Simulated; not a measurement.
# Molecular dynamics of CsLiH$_{4}$SO$_{5}$

Input file:

```yaml
crystal:
  lattice:
    - [6.125946, -2.898876, 0.0]
    - [6.125946, 2.898876, 0.0]
    - [-3.167645, 0.0, 9.190087]
  atoms:
    - { symbol: Cs, position: [1.02309309, 0.95791738, 0.50836342] }
    - { symbol: Li, position: [0.30722737, 0.37168596, 0.20615481] }
    - { symbol: H, position: [0.32102861, 0.18736637, 0.40092292] }
    - { symbol: H, position: [0.11035497, 0.44876101, 0.42966104] }
    - { symbol: H, position: [0.48916566, 0.64157142, 0.24247129] }
    - { symbol: H, position: [0.4945926, 0.59897296, 0.38899516] }
    - { symbol: S, position: [0.71474846, 0.7742335, 0.14699167] }
    - { symbol: O, position: [0.39625849, 0.66279507, 0.30231946] }
    - { symbol: O, position: [0.53949401, 1.05954048, 0.11189601] }
    - { symbol: O, position: [0.96068529, 0.65925726, 0.09477929] }
    - { symbol: O, position: [0.17471034, 0.3470438, 0.34642129] }
    - { symbol: O, position: [0.58886741, 0.6219471, 0.02415825] }
    - { symbol: Cs, position: [0.987133, 1.04936541, 1.00024834] }
    - { symbol: Li, position: [0.28736201, 0.35078515, 0.68617858] }
    - { symbol: H, position: [0.42318022, 0.12987693, 0.98757966] }
    - { symbol: H, position: [0.14714485, 0.3879114, 0.89593229] }
    - { symbol: H, position: [0.54945822, 0.50240317, 0.69741375] }
    - { symbol: H, position: [0.53340341, 0.46548343, 0.8303963] }
    - { symbol: S, position: [0.69996549, 0.81283467, 0.63114364] }
    - { symbol: O, position: [0.54029458, 0.39894036, 0.73427744] }
    - { symbol: O, position: [0.4842451, 1.03065985, 0.52286384] }
    - { symbol: O, position: [0.94802316, 0.63269675, 0.56164398] }
    - { symbol: O, position: [0.27708992, 0.18067866, 0.87823067] }
    - { symbol: O, position: [0.62629065, 0.6136705, 0.59846684] }
basis:
  ecutwfc: 420.0
kpoints:
  mp_grid: { grid: [2, 2, 1] }
hamiltonian:
  xc: pbe
scf:
  occupations: { method: fermi_dirac, width: 0.05 }
  lower_state_search: "off"
  convergence: { dr2_threshold: 0.001 }
  max_iter: 84
md:
  timestep: 0.5
  n_steps: 200
  ensemble: nvt_langevin
  temperature: 1920.0
  initial_velocities: maxwell_boltzmann
  seed: 623154
  friction: 0.05
```

Command:

```bash
$ dft run input.yaml --threads 1 --pin off --max-ram 3072MiB --backend cpu --events-out ev --progress --plain --runs-dir out
```

It goes on from the last frame of an earlier run, with new velocities.

Output, in part (step lines):

```
md step     0: t =     0.00 fs  T =  1840.0 K  F+E_penalty+E_count = -19360.97490939 eV  E_kin = 5.708122 eV  (6 SCF iters)
md step     1: t =     0.50 fs  T =  1879.7 K  F+E_penalty+E_count = -19360.90678776 eV  E_kin = 5.831252 eV  (4 SCF iters)
md step     2: t =     1.00 fs  T =  1893.6 K  F+E_penalty+E_count = -19360.91595900 eV  E_kin = 5.874347 eV  (4 SCF iters)
md step     3: t =     1.50 fs  T =  1830.5 K  F+E_penalty+E_count = -19360.94934122 eV  E_kin = 5.678528 eV  (4 SCF iters)
md step     4: t =     2.00 fs  T =  1852.3 K  F+E_penalty+E_count = -19360.93959397 eV  E_kin = 5.746127 eV  (4 SCF iters)
md step     5: t =     2.50 fs  T =  1829.6 K  F+E_penalty+E_count = -19360.79249197 eV  E_kin = 5.675995 eV  (2 SCF iters)
md step     6: t =     3.00 fs  T =  1840.0 K  F+E_penalty+E_count = -19360.51978184 eV  E_kin = 5.708271 eV  (2 SCF iters)
md step     7: t =     3.50 fs  T =  1707.0 K  F+E_penalty+E_count = -19360.17683565 eV  E_kin = 5.295509 eV  (3 SCF iters)
[... lines left out ...]
md step   199: t =    99.50 fs  T =  1498.3 K  F+E_penalty+E_count = -19359.83651522 eV  E_kin = 4.648007 eV  (2 SCF iters)
md step   200: t =   100.00 fs  T =  1486.5 K  F+E_penalty+E_count = -19359.64117795 eV  E_kin = 4.611413 eV  (4 SCF iters)
```

The steps, from the saved trajectory:

```json
{"time (fs)": "0.0", "T (K)": "1840", "potential energy less start (eV)": "0.000"}
{"time (fs)": "3.0", "T (K)": "1840", "potential energy less start (eV)": "0.455"}
{"time (fs)": "6.0", "T (K)": "1517", "potential energy less start (eV)": "1.973"}
{"time (fs)": "9.0", "T (K)": "1820", "potential energy less start (eV)": "0.657"}
{"time (fs)": "12.0", "T (K)": "1839", "potential energy less start (eV)": "0.148"}
{"time (fs)": "15.0", "T (K)": "1831", "potential energy less start (eV)": "0.751"}
{"time (fs)": "18.0", "T (K)": "1998", "potential energy less start (eV)": "0.272"}
{"time (fs)": "21.0", "T (K)": "2483", "potential energy less start (eV)": "0.710"}
{"time (fs)": "24.0", "T (K)": "2588", "potential energy less start (eV)": "0.659"}
{"time (fs)": "27.0", "T (K)": "2784", "potential energy less start (eV)": "0.660"}
{"time (fs)": "30.0", "T (K)": "2493", "potential energy less start (eV)": "0.903"}
{"time (fs)": "33.0", "T (K)": "2269", "potential energy less start (eV)": "0.892"}
{"time (fs)": "36.0", "T (K)": "1695", "potential energy less start (eV)": "1.998"}
{"time (fs)": "39.0", "T (K)": "1705", "potential energy less start (eV)": "1.721"}
{"time (fs)": "42.0", "T (K)": "2117", "potential energy less start (eV)": "1.442"}
{"time (fs)": "45.0", "T (K)": "2229", "potential energy less start (eV)": "1.379"}
{"time (fs)": "48.0", "T (K)": "2362", "potential energy less start (eV)": "1.472"}
{"time (fs)": "51.0", "T (K)": "2113", "potential energy less start (eV)": "2.087"}
{"time (fs)": "54.0", "T (K)": "2052", "potential energy less start (eV)": "2.414"}
{"time (fs)": "57.0", "T (K)": "1916", "potential energy less start (eV)": "2.335"}
{"time (fs)": "60.0", "T (K)": "2013", "potential energy less start (eV)": "1.092"}
{"time (fs)": "63.0", "T (K)": "2302", "potential energy less start (eV)": "1.292"}
{"time (fs)": "66.0", "T (K)": "1866", "potential energy less start (eV)": "1.544"}
{"time (fs)": "69.0", "T (K)": "1984", "potential energy less start (eV)": "1.600"}
{"time (fs)": "72.0", "T (K)": "1876", "potential energy less start (eV)": "1.622"}
{"time (fs)": "75.0", "T (K)": "1570", "potential energy less start (eV)": "1.624"}
{"time (fs)": "78.0", "T (K)": "1186", "potential energy less start (eV)": "1.633"}
{"time (fs)": "81.0", "T (K)": "1263", "potential energy less start (eV)": "1.304"}
{"time (fs)": "84.0", "T (K)": "1471", "potential energy less start (eV)": "1.659"}
{"time (fs)": "87.0", "T (K)": "1456", "potential energy less start (eV)": "1.889"}
{"time (fs)": "90.0", "T (K)": "1410", "potential energy less start (eV)": "2.231"}
{"time (fs)": "93.0", "T (K)": "1283", "potential energy less start (eV)": "1.896"}
{"time (fs)": "96.0", "T (K)": "1434", "potential energy less start (eV)": "1.568"}
{"time (fs)": "99.0", "T (K)": "1644", "potential energy less start (eV)": "1.027"}
```

All steps were run. The mean temperature of the second half is 11 % below the set value. A run of 0.1 ps of so small a system gives no equilibrium averages. The SCF threshold is loose, so the forces are noisy. Limits of this set-up: coarse k mesh.

Mean squared displacements from the first frame to the last, about the centre of mass: Cs 0.04 Å², Li 0.75 Å², H 1.27 Å², S 0.12 Å², O 0.61 Å².

Last frame:

```xyz
24
Lattice="6.1259 -2.8989 0.0000 6.1259 2.8989 0.0000 -3.1676 0.0000 9.1901" Properties=species:S:1:pos:R:3
Cs 10.799 0.019 4.588
Li 3.435 1.128 1.992
H 1.913 -0.083 2.399
H 1.235 1.079 3.769
H 6.288 0.920 1.860
H 5.918 0.204 2.958
S 8.587 0.719 1.163
O 5.486 0.890 2.322
O 8.928 2.202 1.308
O 9.939 -0.031 1.234
O 1.973 0.702 3.075
O 8.030 0.579 -0.322
Cs 9.367 0.132 9.280
Li 1.153 0.733 5.964
H 0.331 -0.974 7.230
H 1.380 -0.325 8.146
H 3.642 -0.200 5.965
H 4.166 -0.791 7.410
S 7.502 0.402 5.787
O 3.316 -0.725 6.673
O 7.575 1.379 4.627
O 8.790 -0.490 6.009
O 0.667 -0.045 7.570
O 6.470 -0.766 5.075
```

Time of the run: 4.7 min on 1 thread of AMD EPYC 9R45 96-Core Processor (Zen 5) (shared host), peak memory 0.73 GiB.
